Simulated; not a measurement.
# Sb2Au: a trial structure relaxed, part 2 of 3

Where does Sb2Au go from the start given, structure reported for this formula (Pa-3, No. 205)?

DFT PBE, scalar-relativistic, plane waves, PAW.

**4. Full relaxation**

input.yaml reads:

```yaml
crystal:
  lattice:
    - [6.7910251494, 0.0, 0.0]
    - [0.0, 6.7910251494, 0.0]
    - [0.0, 0.0, 6.7910251494]
  atoms:
    - { symbol: Sb, position: [0.3764576301, 0.3764576301, 0.3764576301] }
    - { symbol: Sb, position: [0.1235423699, 0.6235423699, 0.8764576301] }
    - { symbol: Sb, position: [0.8764576301, 0.1235423699, 0.6235423699] }
    - { symbol: Sb, position: [0.6235423699, 0.8764576301, 0.1235423699] }
    - { symbol: Sb, position: [0.6235423699, 0.6235423699, 0.6235423699] }
    - { symbol: Sb, position: [0.8764576301, 0.3764576301, 0.1235423699] }
    - { symbol: Sb, position: [0.1235423699, 0.8764576301, 0.3764576301] }
    - { symbol: Sb, position: [0.3764576301, 0.1235423699, 0.8764576301] }
    - { symbol: Au, position: [0.0, 0.0, 0.0] }
    - { symbol: Au, position: [0.5, 0.0, 0.5] }
    - { symbol: Au, position: [0.5, 0.5, 0.0] }
    - { symbol: Au, position: [0.0, 0.5, 0.5] }
basis:
  ecutwfc: 420
kpoints:
  mp_grid: { grid: [6, 6, 6] }
hamiltonian:
  xc: pbe
scf:
  occupations: { method: gaussian, width: 0.1 }
output:
  forces: true
  stress: true
  eigenvalues: true
relax:
  adjacent_minimum: "off"
  f_tol: 0.01
  max_steps: 80
  cell: { stress_tol: 0.05 }
```

Run with:

```bash
$ dft run input.yaml --threads 1 --pin off --max-ram 2560MiB --backend cpu --events-out ev --progress --plain --runs-dir out
```

Log:

```text
Warning: RAYON_NUM_THREADS=1 ignored (pool sized by the plan → 1); use --threads N
Engine: dft, aarch64-unknown-linux-gnu
Pseudopotentials: kind: paw
Pseudopotential: Sb, paw, valence charge 15, recommended cutoff 420 eV (normal), Sb.paw
Pseudopotential: Au, paw, valence charge 19, recommended cutoff 420 eV (normal), Au.paw
Functional definition: PBE
  parameter kappa = 0.804
  parameter beta = 0.06672455060314922
  exchange = pbe_x(kappa = kappa, mu = beta*pi^2/3)
  correlation = pbe_c(beta = beta)
Crystal: 12 atoms, lattice volume = 313.189 Å³
Basis set: ecut = 420 eV, 6043 PW (Γ), exchange–correlation on 96×96×96 points (8 copies of the dense FFT grid, shifted against one another)
Bands: 118, of which v1, the nominal top of the filled ones, is band 98 counted from 1 (97 counted from 0)
Symmetry: 24 space group operations
Space group: Pa-3 (ITA 205), of the structure as read, at distance tolerance 6.8e-5 Å
k-points: 24 of 216
Non-local potential: Sb, projectors of the file, l = 0: 2, l = 1: 2, l = 2: 2, l = 3: 2
Non-local potential: Au, projectors of the file, l = 0: 3, l = 1: 2, l = 2: 2, l = 3: 1
PAW form: soft (Blöchl's): semilocal exchange-correlation on the pseudo side does not see the compensation charge
PAW one-centre angular grid: Sb, 590 points (default); XC on 64 Gauss nodes
PAW one-centre angular grid: Au, 590 points (default); XC on 64 Gauss nodes
Initial density: superposition of atomic densities (neutral atoms: chi_scale 0, normalization atom), corrected by the library's trained network
Initial wavefunctions: pseudopotential atomic-orbital guess
Functional: x = pbe(κ = 0.804, μ = 0.2195149727645171), c = pbe(β = 0.06672455060314922)
SCF iter   1: F=—  HF=-104474.088374 eV  |F-HF|=—  |Δ(HF+E_count)|=         —  Δρ=1.63e-3  dr2=4.81e-3  ethr=1.77e-3  ⟨swp⟩=6.3  Hψ=10648  notcnv=0  defer=64
preconditioner: auto → Kerker (q_TF=auto, 2.523 Å⁻¹)  [metal: Δε(μ)=0.060 eV  Ē_g=8.521 eV  σ=0.100 eV  W_gap=0.33  n_scr=80 (ndim 8)  ℏωp=19.2 eV  f_vac=0.000  D(μ)=6.70/eV (n_scr^D=32)]
SCF iter   2: F=—  HF=-104474.090895 eV  |F-HF|=—  |Δ(HF+E_count)|=   2.52e-3  Δρ=9.69e-4  dr2=1.95e-3  ethr=2.46e-6  ⟨swp⟩=3.9  Hψ=6856  notcnv=0  defer=90
SCF iter   3: F=—  HF=-104474.091280 eV  |F-HF|=—  |Δ(HF+E_count)|=   3.86e-4  Δρ=1.69e-4  dr2=8.85e-5  ethr=9.93e-7  ⟨swp⟩=2.0  Hψ=3548  notcnv=0  defer=90
SCF iter   4: F=—  HF=-104474.091132 eV  |F-HF|=—  |Δ(HF+E_count)|=   1.48e-4  Δρ=6.68e-5  dr2=1.38e-5  ethr=4.51e-8  ⟨swp⟩=2.0  Hψ=4507  notcnv=0  defer=90
SCF iter   5: F=—  HF=-104474.091135 eV  |F-HF|=—  |Δ(HF+E_count)|=   2.19e-6  Δρ=2.54e-5  dr2=2.74e-6  ethr=7.06e-9  ⟨swp⟩=2.2  Hψ=3205  notcnv=0  defer=90
SCF iter   6: F=—  HF=-104474.091135 eV  |F-HF|=—  |Δ(HF+E_count)|=   5.87e-7  Δρ=7.15e-6  dr2=1.96e-7  ethr=1.40e-9  ⟨swp⟩=2.0  Hψ=3549  notcnv=0  defer=90
SCF iter   7: F=-104474.091135 eV  HF=-104474.091135 eV  |F-HF|=1.89e-10  |Δ(HF+E_count)|=   1.40e-8  Δρ=1.48e-6  dr2=9.79e-9  ethr=5.10e-11  ⟨swp⟩=11.9  Hψ=13164  notcnv=0
SCF 1 converged in 7 iterations: F = -104474.091135 eV  dr2 = 9.79e-9
relax step   1: F+E_penalty+E_count = -104474.09113511 eV  Δ(F+E_penalty+E_count) = +0.000e0 eV  max|allowed force component| = 2.864e-2 eV/Å  Δτ_max = 0.0000 Å  P = -0.100 GPa  Ω = 313.189 Å³  (7 SCF iters, dr2 threshold 1.00e-7 eV, accepted)
Crystal: 12 atoms, lattice volume = 311.990 Å³
Initial density: handed on by an earlier stage of this run
Initial wavefunctions: those handed on with the density
iter 1 solved again at ethr=6.25e-7 eV; its pass at ethr=3.10e-3 eV (dr2=1.22e-3 eV) is discarded
SCF iter   1: F=—  HF=-104474.090903 eV  |F-HF|=—  |Δ(HF+E_count)|=         —  Δρ=7.97e-4  dr2=1.67e-3  ethr=6.25e-7  ⟨swp⟩=3.0  Hψ=12349  notcnv=0
preconditioner: auto → Kerker (q_TF=auto, 2.525 Å⁻¹)  [metal: Δε(μ)=0.067 eV  Ē_g=8.530 eV  σ=0.100 eV  W_gap=0.36  n_scr=80 (ndim 8)  ℏωp=19.3 eV  f_vac=0.000  D(μ)=6.59/eV (n_scr^D=32)]
SCF iter   2: F=—  HF=-104474.090548 eV  |F-HF|=—  |Δ(HF+E_count)|=   3.55e-4  Δρ=3.45e-4  dr2=2.22e-4  ethr=6.25e-7  ⟨swp⟩=3.0  Hψ=5180  notcnv=0
SCF iter   3: F=—  HF=-104474.090517 eV  |F-HF|=—  |Δ(HF+E_count)|=   3.16e-5  Δρ=1.09e-4  dr2=2.61e-5  ethr=1.14e-7  ⟨swp⟩=2.0  Hψ=3792  notcnv=0
SCF iter   4: F=—  HF=-104474.090405 eV  |F-HF|=—  |Δ(HF+E_count)|=   1.12e-4  Δρ=2.81e-5  dr2=2.80e-6  ethr=1.33e-8  ⟨swp⟩=2.0  Hψ=3841  notcnv=0
SCF iter   5: F=—  HF=-104474.090405 eV  |F-HF|=—  |Δ(HF+E_count)|=   1.04e-7  Δρ=8.55e-6  dr2=3.50e-7  ethr=1.43e-9  ⟨swp⟩=2.2  Hψ=4012  notcnv=0
SCF iter   6: F=-104474.090405 eV  HF=-104474.090405 eV  |F-HF|=1.10e-8  |Δ(HF+E_count)|=   3.43e-8  Δρ=3.23e-6  dr2=4.32e-8  ethr=2.62e-11  ⟨swp⟩=8.1  Hψ=11024  notcnv=0
SCF 2 converged in 6 iterations: F = -104474.090405 eV  dr2 = 4.32e-8
relax step   2: F+E_penalty+E_count = -104474.09040491 eV  Δ(F+E_penalty+E_count) = +7.302e-4 eV  max|allowed force component| = 4.007e-2 eV/Å  Δτ_max = 0.0138 Å  P = +0.077 GPa  Ω = 311.990 Å³  energy of the carried Pulay correction = +3.268e-4 eV  (6 SCF iters, dr2 threshold 5.13e-8 eV, rejected (line search))
Crystal: 12 atoms, lattice volume = 312.560 Å³
iter 1 solved again at ethr=1.70e-7 eV; its pass at ethr=3.10e-3 eV (dr2=3.34e-4 eV) is discarded
SCF iter   1: F=—  HF=-104474.092874 eV  |F-HF|=—  |Δ(HF+E_count)|=         —  Δρ=4.39e-4  dr2=4.46e-4  ethr=1.70e-7  ⟨swp⟩=3.0  Hψ=12264  notcnv=0
preconditioner: auto → Kerker (q_TF=auto, 2.524 Å⁻¹)  [metal: Δε(μ)=0.063 eV  Ē_g=8.528 eV  σ=0.100 eV  W_gap=0.34  n_scr=80 (ndim 8)  ℏωp=19.2 eV  f_vac=0.000  D(μ)=6.64/eV (n_scr^D=32)]
SCF iter   2: F=—  HF=-104474.092804 eV  |F-HF|=—  |Δ(HF+E_count)|=   7.03e-5  Δρ=1.96e-4  dr2=6.77e-5  ethr=1.70e-7  ⟨swp⟩=2.0  Hψ=4486  notcnv=0
SCF iter   3: F=—  HF=-104474.092742 eV  |F-HF|=—  |Δ(HF+E_count)|=   6.17e-5  Δρ=5.74e-5  dr2=7.42e-6  ethr=3.46e-8  ⟨swp⟩=2.0  Hψ=4087  notcnv=0
SCF iter   4: F=—  HF=-104474.092633 eV  |F-HF|=—  |Δ(HF+E_count)|=   1.09e-4  Δρ=1.43e-5  dr2=7.74e-7  ethr=3.78e-9  ⟨swp⟩=2.0  Hψ=3843  notcnv=0
SCF iter   5: F=—  HF=-104474.092633 eV  |F-HF|=—  |Δ(HF+E_count)|=   3.65e-8  Δρ=4.45e-6  dr2=9.42e-8  ethr=3.95e-10  ⟨swp⟩=2.0  Hψ=3826  notcnv=0
SCF iter   6: F=—  HF=-104474.092633 eV  |F-HF|=—  |Δ(HF+E_count)|=   8.02e-9  Δρ=1.66e-6  dr2=1.08e-8  ethr=4.81e-11  ⟨swp⟩=3.0  Hψ=4857  notcnv=0
SCF iter   7: F=—  HF=-104474.092633 eV  |F-HF|=—  |Δ(HF+E_count)|=   1.95e-9  Δρ=5.48e-7  dr2=8.56e-10  ethr=5.53e-12  ⟨swp⟩=2.0  Hψ=4808  notcnv=0
SCF iter   8: F=-104474.092633 eV  HF=-104474.092633 eV  |F-HF|=2.91e-11  |Δ(HF+E_count)|=  1.75e-10  Δρ=9.47e-8  dr2=3.79e-11  ethr=1.00e-12  ⟨swp⟩=5.8  Hψ=9952  notcnv=0
SCF 3 converged in 8 iterations: F = -104474.092633 eV  dr2 = 3.79e-11
relax step   3: F+E_penalty+E_count = -104474.09263291 eV  Δ(F+E_penalty+E_count) = -1.498e-3 eV  max|allowed force component| = 4.212e-4 eV/Å  Δτ_max = 0.0058 Å  P = +0.001 GPa  Ω = 312.560 Å³  energy of the carried Pulay correction = +1.712e-4 eV  (8 SCF iters, accepted)
Initial wavefunctions: pseudopotential atomic-orbital guess (no wavefunctions were taken with the density)
iter 1 solved again at ethr=1.45e-7 eV; its pass at ethr=3.10e-3 eV (dr2=2.85e-4 eV) is discarded
SCF iter   1: F=—  HF=-104474.092607 eV  |F-HF|=—  |Δ(HF+E_count)|=         —  Δρ=2.93e-6  dr2=5.99e-9  ethr=1.45e-7  ⟨swp⟩=4.0  Hψ=18042  notcnv=0
eigensolver tolerance schedule: the retry pair's looser diagonalisation over-reported the residual by 47528.85 of it (diagonalisation noise at an unbounded share of the residual, at the tolerance the schedule requests for it); recorded, not acted on — ethr = c·dr2/N_el stays at c = 1.0e-1
preconditioner: auto → Kerker (q_TF=auto, 2.524 Å⁻¹)  [metal: Δε(μ)=0.063 eV  Ē_g=8.526 eV  σ=0.100 eV  W_gap=0.34  n_scr=80 (ndim 8)  ℏωp=19.2 eV  f_vac=0.000  D(μ)=6.64/eV (n_scr^D=32)]
SCF iter   2: F=—  HF=-104474.092476 eV  |F-HF|=—  |Δ(HF+E_count)|=   1.31e-4  Δρ=1.85e-6  dr2=2.86e-9  ethr=3.06e-12  ⟨swp⟩=4.0  Hψ=7849  notcnv=0
SCF iter   3: F=—  HF=-104474.092476 eV  |F-HF|=—  |Δ(HF+E_count)|=  7.28e-11  Δρ=1.08e-6  dr2=8.24e-10  ethr=1.46e-12  ⟨swp⟩=2.0  Hψ=5185  notcnv=0
SCF iter   4: F=-104474.092476 eV  HF=-104474.092476 eV  |F-HF|=2.91e-11  |Δ(HF+E_count)|=  3.06e-10  Δρ=8.91e-8  dr2=6.42e-12  ethr=1.00e-12  ⟨swp⟩=6.2  Hψ=12250  notcnv=0
SCF 4 converged in 4 iterations: F = -104474.092476 eV  dr2 = 6.42e-12
relax step   4: F+E_penalty+E_count = -104474.09247560 eV  Δ(F+E_penalty+E_count) = +1.573e-4 eV  max|allowed force component| = 4.212e-4 eV/Å  Δτ_max = 0.0000 Å  P = +0.001 GPa  Ω = 312.560 Å³  stress off target by 7.89e-4 GPa  SCF on the basis re-selected at this cell (its energy is not comparable with the rows above)  (4 SCF iters)
basis re-selected at this cell: Δ(F+E_penalty+E_count) = +1.573e-4 eV, ΔP = +0.000 GPa vs the last step (what re-selecting the basis moved, of the pressure what is left beyond the Pulay correction that the steps carried, after the strain that the cell walked since its last selection, with what the two solves' SCF thresholds leave and, on support functions, any second-order correction that the steps lacked; it is no measure of the basis error at this ecutwfc). This SCF's stress stands 7.89e-4 GPa from its target on what of the cell is left free (relax.cell.stress_tol is 5.00e-2 GPa) and its largest allowed force component is 4.21e-4 eV/Å (relax.f_tol is 1.00e-2 eV/Å): within both
SCF converged after 4 iterations
Free energy (F): -104474.092476 eV
Harris-Foulkes:  -104474.092476 eV  (|F-HF|=2.91e-11)
Internal energy: -104474.059276 eV  (E = F + TS)
E sigma→0 (E₀):  -104474.075876 eV
Entropy (-TS):   -0.033200 eV (-2.767 meV/atom)
Fermi energy:    12.128320 eV
--- Per-component energies (eV) ---
  E_band       = -2618.165397
  E_kinetic    = 4066.063376
  E_local      = -22103.559643  (includes V_loc(G=0)·N_el)
  E_nonlocal   = 3185.496718
  E_hartree    = 9751.169391
  E_xc         = -2020.006056
  E_vxc        = -1871.640831  (∫ρ·V_xc dr)
  E_paw        = -75425.688513  (= ΣΔE_a)
  E_vpaw       = -5396.869212  (= ΣTr[D̂ρ^β])
  E_aug_tail   = 0.005548  (compensation charges beyond the density's cutoff)
  E_ewald      = -21927.540096
  E_smearing   = -0.033200  (= −TS)
  E_closure    = 0.000000  (closes the sum)
  Σ components = -104474.092476   (vs F -104474.092476, Δ=0.00e0)
--- Forces (eV/Å), atoms counted from 1 ---
  atom   1  Sb     0.00042117     0.00042117     0.00042117
  atom   2  Sb    -0.00042117    -0.00042117     0.00042117
  atom   3  Sb     0.00042117    -0.00042117    -0.00042117
  atom   4  Sb    -0.00042117     0.00042117    -0.00042117
  atom   5  Sb    -0.00042117    -0.00042117    -0.00042117
  atom   6  Sb     0.00042117     0.00042117    -0.00042117
  atom   7  Sb    -0.00042117     0.00042117     0.00042117
  atom   8  Sb     0.00042117    -0.00042117     0.00042117
  atom   9  Au     0.00000000     0.00000000     0.00000000
  atom  10  Au    -0.00000000    -0.00000000    -0.00000000
  atom  11  Au     0.00000000    -0.00000000    -0.00000000
  atom  12  Au     0.00000000    -0.00000000     0.00000000
  max |Σ_I F_I| component: 1.05e-17 eV/Å
--- Stress (GPa, compression-positive) ---
        0.000789       0.000000       0.000000
        0.000000       0.000789       0.000000
        0.000000       0.000000       0.000789
  P = ⅓ Tr σ = 0.0008 GPa (0.008 kbar)
--- Band table (eV; the first three rows and the last of 24) ---
  k-point 0: bands = ["-94.2362", "-94.2362", "-94.2362", "-94.2362", "-45.6662", "-45.6662", "-45.6662", "-45.6661", "-45.6661", "-45.6661", "-45.6661", "-45.6661", "-45.6116", "-45.6116", "-45.6116", "-45.6116", "-17.0927", "-17.0927", "-17.0927", "-17.0873", "-17.0393", "-17.0393", "-17.0393", "-17.0310", "-17.0310", "-17.0284", "-17.0284", "-17.0284", "-17.0252", "-17.0252", "-17.0252", "-17.0206", "-17.0206", "-17.0206", "-17.0195", "-17.0195", "-17.0164", "-17.0164", "-17.0164", "-17.0126", "-17.0126", "-17.0097", "-17.0097", "-17.0097", "-16.9872", "-16.9872", "-16.9872", "-16.9848", "-16.9848", "-16.9833", "-16.9833", "-16.9833", "-16.9498", "-16.9411", "-16.9411", "-16.9411", "0.1651", "1.9664", "1.9664", "1.9664", "3.3148", "3.3148", "3.3148", "4.4766", "6.1354", "6.1354", "6.1354", "6.4151", "6.4151", "6.4151", "6.5767", "6.5767", "7.0223", "7.0223", "7.0223", "7.3603", "7.3603", "7.3603", "7.3945", "7.3945", "7.4686", "7.4686", "7.4686", "7.4848", "8.4264", "8.4264", "8.4264", "8.4365", "8.4365", "8.4365", "9.0344", "9.0344", "9.9484", "10.7371", "10.7371", "10.7371", "11.2947", "11.2947", "11.2947", "13.0430", "14.0028", "14.0028", "14.0028", "14.8270", "15.2641", "15.2641", "15.6335", "15.6335", "15.6335", "17.1898", "17.1898", "17.1898", "18.1952", "18.1952", "18.1952", "18.6907", "18.6907", "18.6907"]
  k-point 1: bands = ["-94.2362", "-94.2362", "-94.2362", "-94.2362", "-45.6662", "-45.6662", "-45.6662", "-45.6661", "-45.6661", "-45.6661", "-45.6661", "-45.6661", "-45.6116", "-45.6116", "-45.6116", "-45.6116", "-17.0926", "-17.0926", "-17.0922", "-17.0876", "-17.0390", "-17.0389", "-17.0389", "-17.0321", "-17.0314", "-17.0296", "-17.0296", "-17.0294", "-17.0247", "-17.0246", "-17.0242", "-17.0204", "-17.0200", "-17.0199", "-17.0196", "-17.0187", "-17.0165", "-17.0162", "-17.0162", "-17.0133", "-17.0125", "-17.0101", "-17.0099", "-17.0099", "-16.9871", "-16.9869", "-16.9867", "-16.9851", "-16.9848", "-16.9835", "-16.9834", "-16.9833", "-16.9492", "-16.9418", "-16.9412", "-16.9411", "0.2505", "1.7889", "2.0081", "2.0151", "3.2898", "3.3089", "3.3177", "4.2517", "6.1507", "6.1845", "6.3085", "6.4424", "6.5153", "6.5682", "6.5829", "6.5980", "6.8674", "6.9848", "7.0011", "7.2805", "7.3573", "7.3579", "7.3585", "7.3813", "7.4136", "7.4453", "7.4551", "7.4643", "7.9510", "8.0416", "8.1969", "8.5663", "8.7253", "9.0105", "9.2202", "9.6084", "9.6634", "10.6295", "10.9699", "10.9897", "11.0563", "11.3487", "11.7022", "12.9130", "13.9269", "14.1101", "14.1997", "14.2913", "14.8759", "15.2089", "15.3721", "15.5592", "15.7499", "17.1701", "17.2638", "17.3184", "17.6440", "18.0657", "18.0659", "18.3230", "18.7138", "18.7304"]
  k-point 2: bands = ["-94.2362", "-94.2362", "-94.2362", "-94.2362", "-45.6662", "-45.6662", "-45.6662", "-45.6662", "-45.6661", "-45.6661", "-45.6661", "-45.6661", "-45.6116", "-45.6116", "-45.6116", "-45.6116", "-17.0925", "-17.0924", "-17.0911", "-17.0884", "-17.0382", "-17.0378", "-17.0378", "-17.0340", "-17.0322", "-17.0319", "-17.0315", "-17.0314", "-17.0236", "-17.0234", "-17.0229", "-17.0205", "-17.0199", "-17.0191", "-17.0186", "-17.0176", "-17.0165", "-17.0155", "-17.0153", "-17.0148", "-17.0121", "-17.0107", "-17.0103", "-17.0102", "-16.9867", "-16.9861", "-16.9858", "-16.9857", "-16.9848", "-16.9841", "-16.9837", "-16.9836", "-16.9478", "-16.9436", "-16.9414", "-16.9413", "0.5001", "1.3633", "2.1055", "2.1219", "3.2821", "3.3184", "3.3232", "3.8196", "6.1605", "6.3199", "6.3944", "6.4251", "6.5298", "6.6571", "6.6605", "6.7404", "6.7885", "7.0185", "7.0506", "7.0588", "7.2760", "7.3218", "7.3311", "7.3354", "7.4083", "7.4338", "7.4444", "7.4460", "7.7381", "7.7734", "8.2417", "8.6611", "9.0565", "9.1333", "9.4578", "9.5646", "10.5098", "10.5552", "10.7541", "11.3313", "11.4509", "11.6022", "11.6870", "12.9445", "13.3599", "13.8859", "14.4177", "14.5031", "14.5726", "14.8398", "15.2280", "15.3692", "15.7785", "16.2798", "16.5353", "17.2358", "17.4206", "17.7711", "17.8627", "18.0198", "18.7397", "18.7807"]
  k-point 23: bands = ["-94.2362", "-94.2362", "-94.2362", "-94.2362", "-45.6662", "-45.6662", "-45.6662", "-45.6662", "-45.6661", "-45.6661", "-45.6661", "-45.6661", "-45.6116", "-45.6116", "-45.6116", "-45.6116", "-17.0901", "-17.0901", "-17.0901", "-17.0901", "-17.0397", "-17.0397", "-17.0397", "-17.0397", "-17.0318", "-17.0318", "-17.0318", "-17.0318", "-17.0212", "-17.0212", "-17.0212", "-17.0212", "-17.0169", "-17.0169", "-17.0169", "-17.0169", "-17.0160", "-17.0160", "-17.0160", "-17.0160", "-17.0114", "-17.0114", "-17.0114", "-17.0114", "-16.9869", "-16.9869", "-16.9869", "-16.9869", "-16.9826", "-16.9826", "-16.9826", "-16.9826", "-16.9445", "-16.9445", "-16.9445", "-16.9445", "1.9186", "1.9186", "1.9186", "1.9186", "2.5896", "2.5896", "2.5896", "2.5896", "6.0403", "6.0403", "6.0403", "6.0403", "6.4561", "6.4561", "6.4561", "6.4561", "7.2841", "7.2841", "7.2841", "7.2841", "7.3365", "7.3365", "7.3365", "7.3365", "7.4858", "7.4858", "7.4858", "7.4858", "9.3618", "9.3618", "9.3618", "9.3618", "10.2009", "10.2009", "10.2009", "10.2009", "10.7350", "10.7350", "10.7350", "10.7350", "11.2360", "11.2360", "11.2360", "11.2360", "13.4872", "13.4872", "13.4872", "13.4872", "13.8676", "13.8676", "13.8676", "13.8676", "16.5510", "16.5510", "16.5510", "16.5510", "17.6619", "17.6619", "17.6619", "17.6619", "19.0423", "19.0423"]
--- Relaxed structure (3 steps of the walk, 2 accepted, 1 SCFs on fresh bases) ---
  F+E_penalty+E_count = -104474.09247560 eV   max|allowed force component| = 4.212e-4 eV/Å   (the final SCF, on the basis selected at the relaxed cell)
  cell:  # Å, volume = 312.5599 Å³
    - [6.7864778992372905, 0.0, 6.419766481290786e-35]
    - [0.0, 6.7864778992372905, 0.0]
    - [0.0, 0.0, 6.7864778992372905]
  atoms:
    - { symbol: Sb, position: [0.37596448402625776, 0.37596448402625776, 0.37596448402625776] }
    - { symbol: Sb, position: [0.12403551597374225, 0.6240355159737423, 0.8759644840262577] }
    - { symbol: Sb, position: [0.8759644840262577, 0.12403551597374225, 0.6240355159737423] }
    - { symbol: Sb, position: [0.6240355159737423, 0.8759644840262577, 0.12403551597374225] }
    - { symbol: Sb, position: [0.6240355159737423, 0.6240355159737423, 0.6240355159737423] }
    - { symbol: Sb, position: [0.8759644840262577, 0.37596448402625776, 0.12403551597374225] }
    - { symbol: Sb, position: [0.12403551597374225, 0.8759644840262577, 0.37596448402625776] }
    - { symbol: Sb, position: [0.37596448402625776, 0.12403551597374225, 0.8759644840262577] }
    - { symbol: Au, position: [1.596522098848794e-20, 2.5602714127825075e-36, 5.321740329495985e-21] }
    - { symbol: Au, position: [0.5, 4.9235988707355913e-36, 0.5] }
    - { symbol: Au, position: [0.5, 0.5, 5.321740329495986e-21] }
    - { symbol: Au, position: [1.5965220988487948e-20, 0.5, 0.5] }
```

Wall time 4.1 min (1 thread of Arm Neoverse V1, shared host); peak memory 0.92 GiB.

The steps of the relaxation:

| step | E - E(step 1) (eV/cell) | largest force component (eV/Å) | pressure (GPa) | volume (Å³) |
| --- | --- | --- | --- | --- |
| 1 | 0.0000 | 0.0286 | -0.10 | 313.19 |
| 2 | 0.0007 | 0.0401 | 0.08 | 311.99 |
| 3 | -0.0015 | 0.0004 | 0.00 | 312.56 |
| 4 | -0.0013 | 0.0004 | 0.00 | 312.56 |

Step 1 is the start. Step 4 repeats the geometry before it on a plane-wave basis chosen anew for that cell, so its energy need not be comparable with the rows above. Step 2 was tried and not accepted.

|  | before | after | change |
| --- | --- | --- | --- |
| a (Å) | 6.791 | 6.786 | -0.1 % |
| b (Å) | 6.791 | 6.786 | -0.1 % |
| c (Å) | 6.791 | 6.786 | -0.1 % |
| volume (Å³/atom) | 26.10 | 26.05 | -0.2 % |
| shortest distance (Å) | 2.818 | 2.816 | -0.1 % |
| space group (0.01 Å) | Pa-3 | Pa-3 | same |

Forces and stress were held to the start's 24 operations: a distortion of lower symmetry was not tested.

[end of part 2 of 3]
